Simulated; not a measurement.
# GePN (singlet): correlated methods under varied settings at a displaced geometry (v2), part 2 of 2

Gaussian basis; the settings change from run to run. Earlier steps stand in the parts before.

## 5. BCCD/6-31G*

Input file in.yaml:

```yaml
crystal:
  periodic: [false, false, false]
  atoms:
    - {symbol: Ge, position_ang: [0.084376, 0.005225, 2.001398]}
    - {symbol: P, position_ang: [-0.080498, 0.013599, -0.243037]}
    - {symbol: N, position_ang: [-0.003878, -0.018825, -1.758361]}
basis:
  gaussian: {orbitals: "6-31G*"}
magnetization: {spin_polarized: false}
hamiltonian: {xc: {name: B3LYP}}
correlation: {method: bccd, electrons: outside_noble_gas, diis_vectors: 2}
scf: {omitted_lower_state_checks: [cluster_reference]}
```

Started as:

```bash
> dft run in.yaml --threads 1 --pin off --events-out ev --progress --plain --max-ram 2393MiB
```

Output:

```text
Functional definition: B3LYP
  name "B3LYP"
  cite "Stephens, Devlin, Chabalowski & Frisch, J. Phys. Chem. 98, 11623 (1994) doi:10.1021/j100096a001"
  cite "Becke, Phys. Rev. A 38, 3098 (1988) doi:10.1103/PhysRevA.38.3098"
  cite "Lee, Yang & Parr, Phys. Rev. B 37, 785 (1988) doi:10.1103/PhysRevB.37.785"
  cite "Vosko, Wilk & Nusair, Can. J. Phys. 58, 1200 (1980) doi:10.1139/p80-159"
  parameter a0 = 0.2
  parameter ax = 0.72
  parameter ac = 0.81
  exchange = (1 - a0 - ax)*slater_x + ax*b88_x + a0*exact_x
  correlation = (1 - ac)*vwn_rpa_c + ac*lyp_c
these checks for a lower state are left out or cut short: cluster_reference
614 factors; integrals over basis functions are off by at most 7.2e-4 eV
mean field evaluation 1: about -67273.0300 eV, gradient 7.3e1 eV
mean field evaluation 2: about -67273.0797 eV, gradient 7.3e1 eV
mean field evaluation 4: about -67284.1461 eV, gradient 2.4e1 eV
mean field evaluation 8: about -67286.8927 eV, gradient 4.1e-1 eV
mean field evaluation 16: about -67286.8982 eV, gradient 2.1e-4 eV
mean field evaluation 32: about -67286.8944 eV, gradient 1.1e0 eV
mean field evaluation 64: about -67286.9006 eV, gradient 3.6e-3 eV
mean field evaluation 96: about -67277.8843 eV, gradient 2.4e1 eV
mean field -67286.90115891 eV, -2472.7480088902 hartree, gradient 1.8e-6 eV, S^2 0.000000; 5 other end points of the search recorded, 0 dependent functions left out; unrestricted orbitals would lower it
20 core orbitals not correlated: weight in the atoms' cores, before any rotation towards them, 0.999 or more for the frozen orbitals, at most 0.000 for the correlated occupied ones
reference -67213.81960403 eV, -2470.0623112849 hartree; 7, 7 occupied and 42, 42 virtual orbitals, 614 factors
second order -11.06510467 eV of doubles, -0.45781843 eV of singles
cycle   1  -9.76793954 eV  change     1.7e0 eV  update   2.2e-1
cycle   2  -10.56887321 eV  change   -8.0e-1 eV  update   1.4e-1
cycle   3  -10.73000632 eV  change   -1.6e-1 eV  update   4.1e-2
cycle   4  -10.74794931 eV  change   -1.8e-2 eV  update   1.8e-2
cycle   5  -10.81634093 eV  change   -6.8e-2 eV  update   1.1e-2
cycle   6  -10.80573893 eV  change    1.1e-2 eV  update   7.0e-3
cycle   7  -10.81055473 eV  change   -4.8e-3 eV  update   6.0e-3
cycle   8  -10.81983024 eV  change   -9.3e-3 eV  update   3.7e-3
cycle   9  -10.81286189 eV  change    7.0e-3 eV  update   2.4e-3
cycle  10  -10.81678372 eV  change   -3.9e-3 eV  update   1.9e-3
cycle  11  -10.81666958 eV  change    1.1e-4 eV  update   1.6e-3
cycle  12  -10.81490124 eV  change    1.8e-3 eV  update   1.1e-3
cycle  13  -10.81721495 eV  change   -2.3e-3 eV  update   6.9e-4
cycle  14  -10.81623993 eV  change    9.8e-4 eV  update   4.8e-4
cycle  15  -10.81629833 eV  change   -5.8e-5 eV  update   3.8e-4
cycle  16  -10.81681833 eV  change   -5.2e-4 eV  update   3.0e-4
cycle  17  -10.81642303 eV  change    4.0e-4 eV  update   1.9e-4
cycle  18  -10.81671968 eV  change   -3.0e-4 eV  update   1.5e-4
cycle  19  -10.81674711 eV  change   -2.7e-5 eV  update   1.2e-4
cycle  20  -10.81662273 eV  change    1.2e-4 eV  update   8.5e-5
cycle  21  -10.81676892 eV  change   -1.5e-4 eV  update   5.9e-5
cycle  22  -10.81669785 eV  change    7.1e-5 eV  update   4.1e-5
cycle  23  -10.81671386 eV  change   -1.6e-5 eV  update   3.4e-5
cycle  24  -10.81675599 eV  change   -4.2e-5 eV  update   2.4e-5
cycle  25  -10.81672825 eV  change    2.8e-5 eV  update   1.7e-5
cycle  26  -10.81675095 eV  change   -2.3e-5 eV  update   1.2e-5
cycle  27  -10.81674872 eV  change    2.2e-6 eV  update   9.8e-6
WARN: the results are in doubt because among natural orbitals full CI differs from the method by -0.184 eV
Total energy: -67224.63635275 eV, -2470.4598194685 hartree
In doubt: among natural orbitals full CI differs from the method by -0.184 eV
Checks for a lower state left out: cluster_reference
```

Run time: 17 s. Hardware: 1 thread of Arm Neoverse V1, shared host.

From the report: correlation -10.8167 eV; largest double amplitude 0.12. Mind the lines of doubt at the end of the log.

## 6. MP2 on UHF/cc-pVDZ

Input file in.yaml:

```yaml
crystal:
  periodic: [false, false, false]
  atoms:
    - {symbol: Ge, position_ang: [0.084376, 0.005225, 2.001398]}
    - {symbol: P, position_ang: [-0.080498, 0.013599, -0.243037]}
    - {symbol: N, position_ang: [-0.003878, -0.018825, -1.758361]}
basis:
  gaussian: {orbitals: cc-pVDZ}
magnetization: {spin_polarized: true, initial_magnetization: 0}
correlation: {method: mp2, electrons: outside_noble_gas}
scf: {lower_state_search: light}
```

Launched as before.

Output:

```text
Functional definition: HF
  name "HF"
  cite "Fock, Z. Phys. 61, 126 (1930) doi:10.1007/BF01340294"
  parent pbe
  exchange = exact_x
  correlation = 0
657 factors; integrals over basis functions are off by at most 9.4e-4 eV
mean field evaluation 1: about -67216.9086 eV, gradient 2.9e1 eV
mean field evaluation 2: about -67216.9138 eV, gradient 2.9e1 eV
mean field evaluation 4: about -67222.0659 eV, gradient 2.9e0 eV
mean field evaluation 8: about -67222.3064 eV, gradient 3.0e-1 eV
mean field evaluation 16: about -67222.3101 eV, gradient 2.8e-3 eV
mean field evaluation 32: about -67223.2995 eV, gradient 2.1e0 eV
mean field evaluation 64: about -67223.4473 eV, gradient 2.3e-2 eV
mean field evaluation 96: about -67223.3894 eV, gradient 1.1e-1 eV
mean field evaluation 128: about -67223.4472 eV, gradient 4.3e-3 eV
mean field evaluation 160: about -67223.3733 eV, gradient 2.3e-1 eV
mean field evaluation 192: about -67223.3894 eV, gradient 2.0e-2 eV
mean field evaluation 224: about -67223.4472 eV, gradient 3.0e-2 eV
mean field evaluation 256: about -67222.5057 eV, gradient 6.0e0 eV
mean field evaluation 288: about -67220.9601 eV, gradient 6.8e0 eV
mean field evaluation 320: about -67222.3101 eV, gradient 3.1e-3 eV
mean field -67223.44728970 eV, -2470.4161222074 hartree, gradient 1.8e-10 eV, S^2 1.331784; 15 other end points of the search recorded, 0 dependent functions left out
20 core orbitals not correlated: weight in the atoms' cores, before any rotation towards them, 1.000 or more for the frozen orbitals, at most 0.000 for the correlated occupied ones
reference -67223.44728970 eV, -2470.4161222074 hartree; 7, 7 occupied and 32, 32 virtual orbitals, 657 factors
second order -8.56691181 eV of doubles, -0.00000000 eV of singles
Total energy: -67232.01420151 eV, -2470.7309504095 hartree
```

Run time: 31 s. Hardware: 1 thread of Arm Neoverse V1, shared host.

From the report: ⟨S²⟩ of the determinant 1.332 (pure singlet: 0.00). The determinant of MP2 (⟨S²⟩ 1.33) is far from a pure spin state, so its energy mixes those of several spin states; that is harmless only where they are near-degenerate.

## 7. CCSD/6-31G*

Input file in.yaml:

```yaml
crystal:
  periodic: [false, false, false]
  atoms:
    - {symbol: Ge, position_ang: [0.084376, 0.005225, 2.001398]}
    - {symbol: P, position_ang: [-0.080498, 0.013599, -0.243037]}
    - {symbol: N, position_ang: [-0.003878, -0.018825, -1.758361]}
basis:
  gaussian: {orbitals: "6-31G*"}
magnetization: {spin_polarized: false}
hamiltonian: {xc: {name: r2SCAN}}
correlation: {method: ccsd, electrons: valence, diis_vectors: 12}
accuracy: high
scf: {omitted_lower_state_checks: [cluster_reference]}
```

Same command.

Output:

```text
Functional definition: r2SCAN
  name "r2SCAN"
  cite "Furness, Kaplan, Ning, Perdew & Sun, J. Phys. Chem. Lett. 11, 8208 (2020) doi:10.1021/acs.jpclett.0c02405"
  cite "Furness, Kaplan, Ning, Perdew & Sun, J. Phys. Chem. Lett. 11, 9248 (2020) doi:10.1021/acs.jpclett.0c03077"
  parent r2scan
  parameter k0 = 0.174
  parameter k1 = 0.065
  parameter a1 = 4.9479
  exchange = r2scan_x(k0 = k0, k1 = k1, a1 = a1)
  correlation = r2scan_c
these checks for a lower state are left out or cut short: cluster_reference
1168 factors; integrals over basis functions are off by at most 4.8e-9 eV
mean field evaluation 1: about -67269.2765 eV, gradient 7.3e1 eV
mean field evaluation 2: about -67269.2788 eV, gradient 7.3e1 eV
mean field evaluation 4: about -67281.5397 eV, gradient 2.0e1 eV
mean field evaluation 8: about -67283.2599 eV, gradient 3.0e0 eV
mean field evaluation 16: about -67283.2871 eV, gradient 1.5e-2 eV
mean field evaluation 32: about -67283.2830 eV, gradient 1.9e-4 eV
mean field evaluation 64: about -67283.2870 eV, gradient 5.0e-2 eV
mean field evaluation 96: about -67283.2840 eV, gradient 1.4e-2 eV
mean field evaluation 128: about -67283.2619 eV, gradient 2.4e0 eV
mean field -67283.28705941 eV, -2472.6151931835 hartree, gradient 1.5e-8 eV, S^2 0.000000; 6 other end points of the search recorded, 0 dependent functions left out; unrestricted orbitals would lower it
15 core orbitals not correlated: weight in the atoms' cores, before any rotation towards them, 1.000 or more for the frozen orbitals, at most 0.000 for the correlated occupied ones
reference -67213.69216481 eV, -2470.0576279799 hartree; 12, 12 occupied and 42, 42 virtual orbitals, 1168 factors
second order -16.25375176 eV of doubles, -0.72882841 eV of singles
cycle   1  -13.98958670 eV  change     3.0e0 eV  update   2.5e-1
cycle   2  -15.11890036 eV  change    -1.1e0 eV  update   1.6e-1
cycle   3  -15.34174577 eV  change   -2.2e-1 eV  update   2.8e-2
cycle   4  -15.39671618 eV  change   -5.5e-2 eV  update   1.6e-2
cycle   5  -15.40512837 eV  change   -8.4e-3 eV  update   7.9e-3
cycle   6  -15.41697666 eV  change   -1.2e-2 eV  update   4.0e-3
cycle   7  -15.41350227 eV  change    3.5e-3 eV  update   2.2e-3
cycle   8  -15.41223430 eV  change    1.3e-3 eV  update   8.9e-4
cycle   9  -15.41286079 eV  change   -6.3e-4 eV  update   4.0e-4
cycle  10  -15.41252388 eV  change    3.4e-4 eV  update   2.6e-4
cycle  11  -15.41223108 eV  change    2.9e-4 eV  update   1.2e-4
cycle  12  -15.41231270 eV  change   -8.2e-5 eV  update   6.2e-5
cycle  13  -15.41237368 eV  change   -6.1e-5 eV  update   2.9e-5
cycle  14  -15.41237152 eV  change    2.2e-6 eV  update   1.0e-5
cycle  15  -15.41236582 eV  change    5.7e-6 eV  update   3.6e-6
cycle  16  -15.41236932 eV  change   -3.5e-6 eV  update   1.3e-6
cycle  17  -15.41236901 eV  change    3.2e-7 eV  update   6.2e-7
cycle  18  -15.41236804 eV  change    9.7e-7 eV  update   2.9e-7
cycle  19  -15.41236799 eV  change    5.2e-8 eV  update   1.4e-7
cycle  20  -15.41236810 eV  change   -1.1e-7 eV  update   8.1e-8
cycle  21  -15.41236716 eV  change    9.4e-7 eV  update   2.6e-7
cycle  22  -15.41236754 eV  change   -3.8e-7 eV  update   1.3e-7
cycle  23  -15.41236740 eV  change    1.4e-7 eV  update   6.6e-8
cycle  24  -15.41236733 eV  change    7.1e-8 eV  update   2.7e-8
cycle  25  -15.41236734 eV  change   -5.7e-9 eV  update   1.1e-8
cycle  26  -15.41236734 eV  change  -6.4e-10 eV  update   5.1e-9
cycle  27  -15.41236733 eV  change    4.5e-9 eV  update   2.7e-9
cycle  28  -15.41236734 eV  change  -8.7e-10 eV  update   1.2e-9
WARN: the results are in doubt because among natural orbitals full CI differs from the method by -0.190 eV
Total energy: -67229.10453215 eV, -2470.6240220326 hartree
In doubt: among natural orbitals full CI differs from the method by -0.190 eV
Checks for a lower state left out: cluster_reference
```

It took 1.9 min on 1 thread of Arm Neoverse V1, shared host.

From the report: correlation -15.4124 eV; T1 0.016; largest double amplitude 0.12. The orbitals are Kohn-Sham ones, so correlation energy and T1 don't compare with those on Hartree-Fock orbitals. The program marks this result as in doubt; its last lines say why.

## 8. The runs in one table

 † marks a result that the program doubts.

```csv
level,correlated,functions,energy (eV),time
CCSD(T) on RHF/def2-SVP,outside noble gas,64,-67222.5817,14 s
CCSD on RHF/aug-cc-pVDZ †,valence,86,-67233.8864,33 s
"NEVPT4(SD)(6,4)/STO-3G",outside noble gas,32,-66460.3313,11 s
BCCD/6-31G* (on B3LYP orbitals) †,outside noble gas,69,-67224.6364,17 s
MP2 on UHF/cc-pVDZ,outside noble gas,59,-67232.0142,31 s
CCSD/6-31G* (on r2SCAN orbitals) †,valence,69,-67229.1045,1.9 min
```

## 9. Summary of results

The summary covers parts 1 to 2.

| quantity | value |
| --- | --- |
| runs | 6 |
| quickest | NEVPT4(SD)(6,4)/STO-3G, 11 s |
| slowest | CCSD/6-31G* (on r2SCAN orbitals) †, 1.9 min |

Total energies in different bases, with other cores or another treatment of relativity can't be set against each other. «valence» and «outside noble gas» are the program's key words; the logs give how many orbitals each freezes, and for Ga to Kr the 3d shell needn't follow the word's plain sense. CCSD/6-31G* (on r2SCAN orbitals) † took 10 times as long as NEVPT4(SD)(6,4)/STO-3G; the jobs differ in more than the method.
